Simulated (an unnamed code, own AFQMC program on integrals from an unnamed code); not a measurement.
**The oxygen atom (triplet): quantum Monte Carlo beside coupled cluster, cc-pVDZ**

Aim: compute the oxygen atom (triplet) with auxiliary-field quantum Monte Carlo on the same integrals as coupled cluster, and set the energies side by side.

Method: cc-pVDZ, frozen cores; program: unnamed code, Gaussian basis, and an in-house AFQMC program on its integrals; all values are calculated.

Plan: Full CI; PBE (unrestricted); r2SCAN (unrestricted); PBE0 (unrestricted); B3LYP (unrestricted); wB97M-V (unrestricted); B2PLYP (unrestricted); CCSD(T) on UHF; Full CI; Full CI (quintet); CCSDT(Q) on UHF; CCSDTQ on UHF; Phaseless AFQMC, CISD trial on UHF; Phaseless AFQMC, single-determinant trial on UHF; Free-projection AFQMC, CISD trial on UHF.

## Step 1: The atom

A free atom, in its lowest state of this spin that the program finds.

1 atom, charge 0, spin multiplicity 3.

## Step 2: Full CI

Input file in.yaml:

```yaml
crystal:
  periodic: [false, false, false]
  atoms:
    - {symbol: O, position_ang: [0.000000, 0.000000, 0.000000]}
basis:
  gaussian: {orbitals: cc-pVDZ}
magnetization: {spin_polarized: false, initial_magnetization: 2}
correlation: {method: fci, electrons: outside_noble_gas}
```

The run is started by

```
> dft run in.yaml --threads 1 --pin off --events-out ev --progress --plain --max-ram 15360MiB --backend cuda --devices 0, --max-vram 18GiB
```

Standard output:

```text
Functional definition: HF
  name "HF"
  cite "Fock, Z. Phys. 61, 126 (1930) doi:10.1007/BF01340294"
  parent pbe
  exchange = exact_x
  correlation = 0
92 factors; integrals over basis functions are off by at most 2.4e-8 eV
mean field evaluation 1: about -2034.7624 eV, gradient 8.7e0 eV
mean field evaluation 2: about -2034.7624 eV, gradient 8.7e0 eV
mean field evaluation 4: about -2035.0708 eV, gradient 6.5e-1 eV
mean field evaluation 8: about -2035.0719 eV, gradient 4.8e-5 eV
mean field evaluation 16: about -2035.0719 eV, gradient 1.8e-6 eV
mean field -2035.07190462 eV, -74.7875130735 hartree, gradient 1.3e-6 eV, S^2 2.000000; 3 other end points of the search recorded, 0 dependent functions left out
mean field evaluation 32: about -2035.1781 eV, gradient 2.0e0 eV
1 core orbitals not correlated: weight in the atoms' cores, before any rotation towards them, 1.000 or more for the frozen orbitals, at most 0.000 for the correlated occupied ones
reference -2035.07190462 eV, -74.7875130735 hartree; 4, 2 occupied and 9, 11 virtual orbitals, 92 factors
state -2038.40670253 eV, -74.9100646363 hartree
Total energy: -2038.40670253 eV, -74.9100646363 hartree
```

Wall time 6 s (1 × NVIDIA H100 80GB HBM3 with 1 thread of AMD EPYC 7R13 (Zen 3), shared host).

From the report: 10,212 determinants, symmetry B3g.

## Step 3: PBE (unrestricted)

Input file in.yaml:

```yaml
crystal:
  periodic: [false, false, false]
  atoms:
    - {symbol: O, position_ang: [0.000000, 0.000000, 0.000000]}
basis:
  gaussian: {orbitals: cc-pVDZ}
magnetization: {spin_polarized: true, initial_magnetization: 2}
hamiltonian: {xc: {name: PBE}}
output: {orbitals: {seedname: orbitals}}
```

The run is started by

```
> dft run in.yaml --threads 1 --pin off --events-out ev --progress --plain --max-ram 5120MiB --backend cpu
```

Standard output:

```text
Functional definition: PBE
  name "PBE"
  cite "Perdew, Burke & Ernzerhof, Phys. Rev. Lett. 77, 3865 (1996) doi:10.1103/PhysRevLett.77.3865"
  parent pbe
  parameter kappa = 0.804
  parameter beta = 0.06672455060314922
  exchange = pbe_x(kappa = kappa, mu = beta*pi^2/3)
  correlation = pbe_c(beta = beta)
115 factors; their error is unknown
mean field evaluation 1: about -2040.1673 eV, gradient 7.3e0 eV
mean field evaluation 2: about -2040.2340 eV, gradient 5.8e0 eV
mean field evaluation 4: about -2040.3593 eV, gradient 6.8e-3 eV
mean field evaluation 8: about -2040.3483 eV, gradient 9.1e-5 eV
mean field evaluation 16: about -2040.3483 eV, gradient 6.1e-5 eV
mean field evaluation 32: about -2040.3489 eV, gradient 5.7e-2 eV
mean field -2040.34829448 eV, -74.9814168242 hartree, gradient 7.5e-6 eV, S^2 2.001554; 6 other end points of the search recorded, 0 dependent functions left out
reference -2040.34830254 eV, -74.9814171207 hartree; 5, 3 occupied and 9, 11 virtual orbitals, 115 factors
Total energy: -2040.34830254 eV, -74.9814171207 hartree
```

Wall time 0.51 s (1 thread of AMD EPYC 7R13 (Zen 3), shared host).

From the report: ⟨S²⟩ of the determinant 2.002 (pure triplet: 2.00).

## Step 4: r2SCAN (unrestricted)

Changes to in.yaml since step 3:

```diff
@@ -7,3 +7,2 @@
 magnetization: {spin_polarized: true, initial_magnetization: 2}
-hamiltonian: {xc: {name: PBE}}
-output: {orbitals: {seedname: orbitals}}
+hamiltonian: {xc: {name: r2SCAN}}
```

The command is unchanged.

Standard output:

```text
Functional definition: r2SCAN
  name "r2SCAN"
  cite "Furness, Kaplan, Ning, Perdew & Sun, J. Phys. Chem. Lett. 11, 8208 (2020) doi:10.1021/acs.jpclett.0c02405"
  cite "Furness, Kaplan, Ning, Perdew & Sun, J. Phys. Chem. Lett. 11, 9248 (2020) doi:10.1021/acs.jpclett.0c03077"
  parent r2scan
  parameter k0 = 0.174
  parameter k1 = 0.065
  parameter a1 = 4.9479
  exchange = r2scan_x(k0 = k0, k1 = k1, a1 = a1)
  correlation = r2scan_c
115 factors; their error is unknown
mean field evaluation 1: about -2041.5946 eV, gradient 6.6e0 eV
mean field evaluation 2: about -2041.6882 eV, gradient 3.7e0 eV
mean field evaluation 4: about -2041.7404 eV, gradient 1.6e-2 eV
mean field evaluation 8: about -2041.7316 eV, gradient 6.6e-4 eV
mean field -2041.73155542 eV, -75.0322507264 hartree, gradient 1.6e-5 eV, S^2 2.002824; 0 other end points of the search recorded, 0 dependent functions left out
reference -2041.73155700 eV, -75.0322507845 hartree; 5, 3 occupied and 9, 11 virtual orbitals, 115 factors
Total energy: -2041.73155700 eV, -75.0322507845 hartree
```

Wall time 0.52 s (1 thread of AMD EPYC 7R13 (Zen 3), shared host).

From the report: ⟨S²⟩ of the determinant 2.003 (pure triplet: 2.00).

## Step 5: PBE0 (unrestricted)

Changes to in.yaml since step 4:

```diff
@@ -7,2 +7,3 @@
 magnetization: {spin_polarized: true, initial_magnetization: 2}
-hamiltonian: {xc: {name: r2SCAN}}
+hamiltonian: {xc: {name: PBE0}}
+output: {orbitals: {seedname: orbitals}}
```

Same command.

Standard output:

```text
Functional definition: PBE0
  name "PBE0"
  cite "Adamo & Barone, J. Chem. Phys. 110, 6158 (1999) doi:10.1063/1.478522"
  cite "Perdew, Burke & Ernzerhof, Phys. Rev. Lett. 77, 3865 (1996) doi:10.1103/PhysRevLett.77.3865"
  parent pbe
  parameter a = 0.25
  parameter kappa = 0.804
  parameter beta = 0.06672455060314922
  exchange = (1 - a)*pbe_x(kappa = kappa, mu = beta*pi^2/3) + a*exact_x
  correlation = pbe_c(beta = beta)
71 factors; integrals over basis functions are off by at most 1.5e-4 eV
mean field evaluation 1: about -2040.5680 eV, gradient 5.3e0 eV
mean field evaluation 2: about -2040.6454 eV, gradient 2.2e0 eV
mean field evaluation 4: about -2040.6648 eV, gradient 2.8e-2 eV
mean field evaluation 8: about -2040.6646 eV, gradient 2.1e-4 eV
mean field -2040.66462096 eV, -74.9930416079 hartree, gradient 4.9e-6 eV, S^2 2.001944; 0 other end points of the search recorded, 0 dependent functions left out
reference -2040.66462700 eV, -74.9930418302 hartree; 5, 3 occupied and 9, 11 virtual orbitals, 71 factors
Total energy: -2040.66462700 eV, -74.9930418302 hartree
```

Run time: 0.18 s. Hardware: 1 thread of AMD EPYC 7R13 (Zen 3), shared host.

From the report: ⟨S²⟩ of the determinant 2.002 (pure triplet: 2.00).

## Step 6: B3LYP (unrestricted)

Changes to in.yaml since step 5:

```diff
@@ -7,3 +7,2 @@
 magnetization: {spin_polarized: true, initial_magnetization: 2}
-hamiltonian: {xc: {name: PBE0}}
-output: {orbitals: {seedname: orbitals}}
+hamiltonian: {xc: {name: B3LYP}}
```

The command is unchanged.

Standard output:

```text
Functional definition: B3LYP
  name "B3LYP"
  cite "Stephens, Devlin, Chabalowski & Frisch, J. Phys. Chem. 98, 11623 (1994) doi:10.1021/j100096a001"
  cite "Becke, Phys. Rev. A 38, 3098 (1988) doi:10.1103/PhysRevA.38.3098"
  cite "Lee, Yang & Parr, Phys. Rev. B 37, 785 (1988) doi:10.1103/PhysRevB.37.785"
  cite "Vosko, Wilk & Nusair, Can. J. Phys. 58, 1200 (1980) doi:10.1139/p80-159"
  parameter a0 = 0.2
  parameter ax = 0.72
  parameter ac = 0.81
  exchange = (1 - a0 - ax)*slater_x + ax*b88_x + a0*exact_x
  correlation = (1 - ac)*vwn_rpa_c + ac*lyp_c
71 factors; integrals over basis functions are off by at most 1.5e-4 eV
mean field evaluation 1: about -2042.6033 eV, gradient 5.8e0 eV
mean field evaluation 2: about -2042.6780 eV, gradient 3.3e0 eV
mean field evaluation 4: about -2042.7179 eV, gradient 2.2e-2 eV
mean field evaluation 8: about -2042.7178 eV, gradient 1.6e-4 eV
mean field -2042.71778870 eV, -75.0684941308 hartree, gradient 3.8e-6 eV, S^2 2.001891; 0 other end points of the search recorded, 0 dependent functions left out
reference -2042.71786425 eV, -75.0684969072 hartree; 5, 3 occupied and 9, 11 virtual orbitals, 71 factors
Total energy: -2042.71786425 eV, -75.0684969072 hartree
```

Run time: 0.23 s. Hardware: 1 thread of AMD EPYC 7R13 (Zen 3), shared host.

From the report: ⟨S²⟩ of the determinant 2.002 (pure triplet: 2.00).

## Step 7: wB97M-V (unrestricted)

Changes to in.yaml since step 6:

```diff
@@ -7,2 +7,3 @@
 magnetization: {spin_polarized: true, initial_magnetization: 2}
-hamiltonian: {xc: {name: B3LYP}}
+hamiltonian: {xc: {name: wB97M-V}}
+output: {orbitals: {seedname: orbitals}}
```

Same command.

Standard output:

```text
Functional definition: wB97M-V
  name "wB97M-V"
  cite "Mardirossian & Head-Gordon, J. Chem. Phys. 144, 214110 (2016) doi:10.1063/1.4952647"
  cite "Becke, J. Chem. Phys. 107, 8554 (1997) doi:10.1063/1.475007"
  cite "Vydrov & Van Voorhis, J. Chem. Phys. 133, 244103 (2010) doi:10.1063/1.3521275"
  # Of w^i u^j: cxij and so on, Table III.
  parameter omega = 0.3/bohr
  parameter cx = 0.15
  parameter cx01 = 1.007
  parameter cx10 = 0.259
  parameter css00 = 0.443
  parameter css04 = -1.437
  parameter css10 = -4.535
  parameter css20 = -3.390
  parameter css43 = 4.278
  parameter cos00 = 1.000
  parameter cos10 = 1.358
  parameter cos20 = 2.924
  parameter cos21 = -8.812
  parameter cos60 = -1.390
  parameter cos61 = 9.142
  parameter b = 6.0
  parameter c = 0.01
  gx(w, u) = 1 - cx + cx01*u + cx10*w
  gss(w, u) = css00 + css04*u^4 + css10*w + css20*w^2 + css43*w^4*u^3
  gos(w, u) = cos00 + cos10*w + (cos20 + cos21*u)*w^2 + (cos60 + cos61*u)*w^6
  exchange = spin_sum(e_x_unif_sr(omega)*gx(b97_w, b97_u_x)) + cx*exact_x_sr(omega) + exact_x_lr(omega)
  correlation = spin_sum(e_c_pw_mod_same_spin*gss(b97_w, b97_u_same))
      + integral(e_c_pw_mod_opposite_spin*gos(b97_w_opposite, b97_u_opposite)) + vv10(b, c)
71 factors; integrals over basis functions are off by at most 1.5e-4 eV
22 factors; integrals over basis functions are off by at most 1.7e-4 eV
mean field evaluation 1: about -2042.1486 eV, gradient 3.9e0 eV
mean field evaluation 2: about -2042.1954 eV, gradient 9.2e-1 eV
mean field evaluation 4: about -2042.1985 eV, gradient 3.8e-1 eV
mean field evaluation 8: about -2042.1990 eV, gradient 4.7e-4 eV
mean field -2042.19903111 eV, -75.0494301410 hartree, gradient 3.7e-5 eV, S^2 2.002248; 0 other end points of the search recorded, 0 dependent functions left out
reference -2042.19903810 eV, -75.0494303979 hartree; 5, 3 occupied and 9, 11 virtual orbitals, 71 factors
Total energy: -2042.19903810 eV, -75.0494303979 hartree
```

Wall time 0.54 s (1 thread of AMD EPYC 7R13 (Zen 3), shared host).

From the report: ⟨S²⟩ of the determinant 2.002 (pure triplet: 2.00).

## Step 8: B2PLYP (unrestricted)

Input file in.yaml:

```yaml
crystal:
  periodic: [false, false, false]
  atoms:
    - {symbol: O, position_ang: [0.000000, 0.000000, 0.000000]}
basis:
  gaussian: {orbitals: cc-pVDZ}
magnetization: {spin_polarized: true, initial_magnetization: 2}
hamiltonian: {xc: {name: B2PLYP}}
correlation: {electrons: outside_noble_gas}
```

Launched as before.

Standard output:

```text
Functional definition: B2PLYP
  name "B2PLYP"
  cite "Grimme, J. Chem. Phys. 124, 034108 (2006) doi:10.1063/1.2148954"
  cite "Becke, Phys. Rev. A 38, 3098 (1988) doi:10.1103/PhysRevA.38.3098"
  cite "Lee, Yang & Parr, Phys. Rev. B 37, 785 (1988) doi:10.1103/PhysRevB.37.785"
  parameter a = 0.53
  parameter c = 0.27
  exchange = (1 - a)*b88_x + a*exact_x
  correlation = (1 - c)*lyp_c + c*(mp2_os + mp2_ss)
71 factors; integrals over basis functions are off by at most 1.5e-4 eV
mean field evaluation 1: about -2040.2846 eV, gradient 4.7e0 eV
mean field evaluation 2: about -2040.2846 eV, gradient 4.7e0 eV
mean field evaluation 4: about -2040.3665 eV, gradient 2.5e-1 eV
mean field evaluation 8: about -2040.3668 eV, gradient 9.5e-4 eV
mean field -2040.36681443 eV, -74.9820974198 hartree, gradient 1.8e-6 eV, S^2 2.002671; 0 other end points of the search recorded, 0 dependent functions left out
1 core orbitals not correlated: weight in the atoms' cores, before any rotation towards them, 1.000 or more for the frozen orbitals, at most 0.000 for the correlated occupied ones
reference -2040.36686269 eV, -74.9820991936 hartree; 4, 2 occupied and 9, 11 virtual orbitals, 71 factors
second order -3.23043979 eV of doubles, -0.00000000 eV of singles
Total energy: -2041.23908144 eV, -75.0141526412 hartree
```

Run time: 0.24 s. Hardware: 1 thread of AMD EPYC 7R13 (Zen 3), shared host.

From the report: ⟨S²⟩ of the determinant 2.003 (pure triplet: 2.00).

## Step 9: CCSD(T) on UHF

Input file in.yaml:

```yaml
crystal:
  periodic: [false, false, false]
  atoms:
    - {symbol: O, position_ang: [0.000000, 0.000000, 0.000000]}
basis:
  gaussian: {orbitals: cc-pVDZ}
magnetization: {spin_polarized: true, initial_magnetization: 2}
correlation: {method: ccsd_t, electrons: outside_noble_gas, hamiltonian_folder: ham}
```

The run is started by

```
> dft run in.yaml --threads 1 --pin off --events-out ev --progress --plain --max-ram 15360MiB --backend cuda --devices 0, --max-vram 18GiB
```

Standard output:

```text
Functional definition: HF
  name "HF"
  cite "Fock, Z. Phys. 61, 126 (1930) doi:10.1007/BF01340294"
  parent pbe
  exchange = exact_x
  correlation = 0
71 factors; integrals over basis functions are off by at most 1.5e-4 eV
mean field evaluation 1: about -2034.9853 eV, gradient 7.1e0 eV
mean field evaluation 2: about -2034.9858 eV, gradient 7.1e0 eV
mean field evaluation 4: about -2035.1956 eV, gradient 6.2e-1 eV
mean field evaluation 8: about -2035.1985 eV, gradient 5.1e-4 eV
mean field evaluation 16: about -2035.1985 eV, gradient 2.4e-2 eV
mean field evaluation 32: about -2035.1984 eV, gradient 1.3e-1 eV
mean field evaluation 64: about -2035.1985 eV, gradient 4.7e-3 eV
mean field -2035.19851766 eV, -74.7921660167 hartree, gradient 1.6e-6 eV, S^2 2.004367; 4 other end points of the search recorded, 0 dependent functions left out
1 core orbitals not correlated: weight in the atoms' cores, before any rotation towards them, 1.000 or more for the frozen orbitals, at most 0.000 for the correlated occupied ones
reference -2035.19851766 eV, -74.7921660167 hartree; 4, 2 occupied and 9, 11 virtual orbitals, 71 factors
second order -2.77460529 eV of doubles, -0.00000000 eV of singles
cycle   1  -3.10601298 eV  change   -3.3e-1 eV  update   2.3e-2
cycle   2  -3.18034931 eV  change   -7.4e-2 eV  update   6.9e-3
cycle   3  -3.18446154 eV  change   -4.1e-3 eV  update   1.9e-3
cycle   4  -3.18462464 eV  change   -1.6e-4 eV  update   5.9e-4
cycle   5  -3.18464020 eV  change   -1.6e-5 eV  update   8.6e-5
cycle   6  -3.18466089 eV  change   -2.1e-5 eV  update   9.7e-6
cycle   7  -3.18465687 eV  change    4.0e-6 eV  update   1.4e-6
perturbative correction -0.02039896 eV, -0.0007496480 hartree
Total energy: -2038.40357348 eV, -74.9099496460 hartree
```

It took 3.5 s on 1 × NVIDIA H100 80GB HBM3 with 1 thread of AMD EPYC 7R13 (Zen 3), shared host.

From the report: ⟨S²⟩ of the determinant 2.004 (pure triplet: 2.00); correlation -3.2051 eV; T1 0.003; largest double amplitude 0.05.

This run also writes the integrals to the folder ham.

## Step 10: Full CI

Input file in.yaml:

```yaml
hamiltonian:
  integrals:
    folder: ../ham
correlation: {method: fci}
```

Same command.

Standard output:

```text
Functional definition: HF
  name "HF"
  cite "Fock, Z. Phys. 61, 126 (1930) doi:10.1007/BF01340294"
  parent pbe
  exchange = exact_x
  correlation = 0
reference -2035.19851766 eV, -74.7921660167 hartree; 4, 2 occupied and 9, 11 virtual orbitals, 71 factors
state -2038.40882367 eV, -74.9101425868 hartree
Total energy: -2038.40882367 eV, -74.9101425868 hartree
```

Wall time 3 s (1 × NVIDIA H100 80GB HBM3 with 1 thread of AMD EPYC 7R13 (Zen 3), shared host).

From the report: 6,993 determinants.

## Step 11: Full CI (quintet)

Input file in.yaml:

```yaml
crystal:
  periodic: [false, false, false]
  atoms:
    - {symbol: O, position_ang: [0.000000, 0.000000, 0.000000]}
basis:
  gaussian: {orbitals: cc-pVDZ}
magnetization: {spin_polarized: false, initial_magnetization: 4}
correlation: {method: fci, electrons: outside_noble_gas}
```

Launched as before.

Standard output:

```text
Functional definition: HF
  name "HF"
  cite "Fock, Z. Phys. 61, 126 (1930) doi:10.1007/BF01340294"
  parent pbe
  exchange = exact_x
  correlation = 0
92 factors; integrals over basis functions are off by at most 2.4e-8 eV
mean field evaluation 1: about -2007.5703 eV, gradient 1.1e1 eV
mean field evaluation 2: about -2007.5953 eV, gradient 1.1e1 eV
mean field evaluation 4: about -2008.2209 eV, gradient 5.2e-1 eV
mean field evaluation 8: about -2008.2214 eV, gradient 2.0e-5 eV
mean field evaluation 16: about -2008.2214 eV, gradient 2.8e-6 eV
mean field -2008.22142301 eV, -73.8007760743 hartree, gradient 2.1e-6 eV, S^2 6.000000; 3 other end points of the search recorded, 0 dependent functions left out
mean field evaluation 32: about -2008.3351 eV, gradient 1.0e0 eV
1 core orbitals not correlated: weight in the atoms' cores, before any rotation towards them, 1.000 or more for the frozen orbitals, at most 0.000 for the correlated occupied ones
reference -2008.22142301 eV, -73.8007760743 hartree; 5, 1 occupied and 8, 12 virtual orbitals, 92 factors
state -2010.85929362 eV, -73.8977160313 hartree
Total energy: -2010.85929362 eV, -73.8977160313 hartree
```

It took 2.1 s on 1 × NVIDIA H100 80GB HBM3 with 1 thread of AMD EPYC 7R13 (Zen 3), shared host.

From the report: 2,097 determinants, symmetry B3g.

## Step 12: CCSDT(Q) on UHF

Input file in.yaml:

```yaml
crystal:
  periodic: [false, false, false]
  atoms:
    - {symbol: O, position_ang: [0.000000, 0.000000, 0.000000]}
basis:
  gaussian: {orbitals: cc-pVDZ}
magnetization: {spin_polarized: true, initial_magnetization: 2}
correlation: {method: ccsdt_q, electrons: outside_noble_gas}
```

Launched as before.

Standard output:

```text
Functional definition: HF
  name "HF"
  cite "Fock, Z. Phys. 61, 126 (1930) doi:10.1007/BF01340294"
  parent pbe
  exchange = exact_x
  correlation = 0
92 factors; integrals over basis functions are off by at most 2.4e-8 eV
mean field evaluation 1: about -2034.9853 eV, gradient 7.1e0 eV
mean field evaluation 2: about -2034.9858 eV, gradient 7.1e0 eV
mean field evaluation 4: about -2035.1956 eV, gradient 6.2e-1 eV
mean field evaluation 8: about -2035.1985 eV, gradient 5.1e-4 eV
mean field evaluation 16: about -2035.1985 eV, gradient 2.4e-2 eV
mean field evaluation 32: about -2035.1984 eV, gradient 1.3e-1 eV
mean field evaluation 64: about -2035.1985 eV, gradient 4.7e-3 eV
mean field -2035.19851876 eV, -74.7921660572 hartree, gradient 1.6e-6 eV, S^2 2.004367; 4 other end points of the search recorded, 0 dependent functions left out
1 core orbitals not correlated: weight in the atoms' cores, before any rotation towards them, 1.000 or more for the frozen orbitals, at most 0.000 for the correlated occupied ones
reference -2035.19851876 eV, -74.7921660572 hartree; 4, 2 occupied and 9, 11 virtual orbitals, 92 factors
second order -2.77462261 eV of doubles, -0.00000000 eV of singles
cycle   1  -3.10602927 eV  change   -3.3e-1 eV  update   2.5e-2
cycle   2  -3.20086412 eV  change   -9.5e-2 eV  update   7.7e-3
cycle   3  -3.20821790 eV  change   -7.4e-3 eV  update   2.2e-3
cycle   4  -3.20806686 eV  change    1.5e-4 eV  update   8.7e-4
cycle   5  -3.20805473 eV  change    1.2e-5 eV  update   1.9e-4
cycle   6  -3.20813693 eV  change   -8.2e-5 eV  update   3.3e-5
cycle   7  -3.20812360 eV  change    1.3e-5 eV  update   5.4e-6
cycle   8  -3.20812439 eV  change   -7.9e-7 eV  update   9.8e-7
cycle   9  -3.20812445 eV  change   -6.1e-8 eV  update   1.7e-7
perturbative correction -0.00185394 eV, -0.0000681310 hartree
Total energy: -2038.40849714 eV, -74.9101305871 hartree
```

It took 3.7 s on 1 × NVIDIA H100 80GB HBM3 with 1 thread of AMD EPYC 7R13 (Zen 3), shared host.

From the report: ⟨S²⟩ of the determinant 2.004 (pure triplet: 2.00); correlation -3.2100 eV; T1 0.003; largest double amplitude 0.05.

## Step 13: CCSDTQ on UHF

Changes to in.yaml since step 12:

```diff
@@ -7,2 +7,2 @@
 magnetization: {spin_polarized: true, initial_magnetization: 2}
-correlation: {method: ccsdt_q, electrons: outside_noble_gas}
+correlation: {method: ccsdtq, electrons: outside_noble_gas}
```

Same command.

Standard output:

```text
Functional definition: HF
  name "HF"
  cite "Fock, Z. Phys. 61, 126 (1930) doi:10.1007/BF01340294"
  parent pbe
  exchange = exact_x
  correlation = 0
92 factors; integrals over basis functions are off by at most 2.4e-8 eV
mean field evaluation 1: about -2034.9853 eV, gradient 7.1e0 eV
mean field evaluation 2: about -2034.9858 eV, gradient 7.1e0 eV
mean field evaluation 4: about -2035.1956 eV, gradient 6.2e-1 eV
mean field evaluation 8: about -2035.1985 eV, gradient 5.1e-4 eV
mean field evaluation 16: about -2035.1985 eV, gradient 2.4e-2 eV
mean field evaluation 32: about -2035.1984 eV, gradient 1.3e-1 eV
mean field evaluation 64: about -2035.1985 eV, gradient 4.7e-3 eV
mean field -2035.19851876 eV, -74.7921660572 hartree, gradient 1.6e-6 eV, S^2 2.004367; 4 other end points of the search recorded, 0 dependent functions left out
1 core orbitals not correlated: weight in the atoms' cores, before any rotation towards them, 1.000 or more for the frozen orbitals, at most 0.000 for the correlated occupied ones
reference -2035.19851876 eV, -74.7921660572 hartree; 4, 2 occupied and 9, 11 virtual orbitals, 92 factors
second order -2.77462261 eV of doubles, -0.00000000 eV of singles
cycle   1  -3.10602927 eV  change   -3.3e-1 eV  update   2.5e-2
cycle   2  -3.20420020 eV  change   -9.8e-2 eV  update   7.8e-3
cycle   3  -3.21002600 eV  change   -5.8e-3 eV  update   2.2e-3
cycle   4  -3.21018755 eV  change   -1.6e-4 eV  update   9.0e-4
cycle   5  -3.21019369 eV  change   -6.1e-6 eV  update   2.2e-4
cycle   6  -3.21026078 eV  change   -6.7e-5 eV  update   3.7e-5
cycle   7  -3.21024596 eV  change    1.5e-5 eV  update   5.4e-6
cycle   8  -3.21024798 eV  change   -2.0e-6 eV  update   1.1e-6
cycle   9  -3.21024782 eV  change    1.6e-7 eV  update   1.8e-7
Total energy: -2038.40876657 eV, -74.9101404885 hartree
```

It took 5.5 s on 1 × NVIDIA H100 80GB HBM3 with 1 thread of AMD EPYC 7R13 (Zen 3), shared host.

From the report: ⟨S²⟩ of the determinant 2.004 (pure triplet: 2.00); correlation -3.2102 eV; T1 0.003; largest double amplitude 0.05.

[end of part 1 of 2]
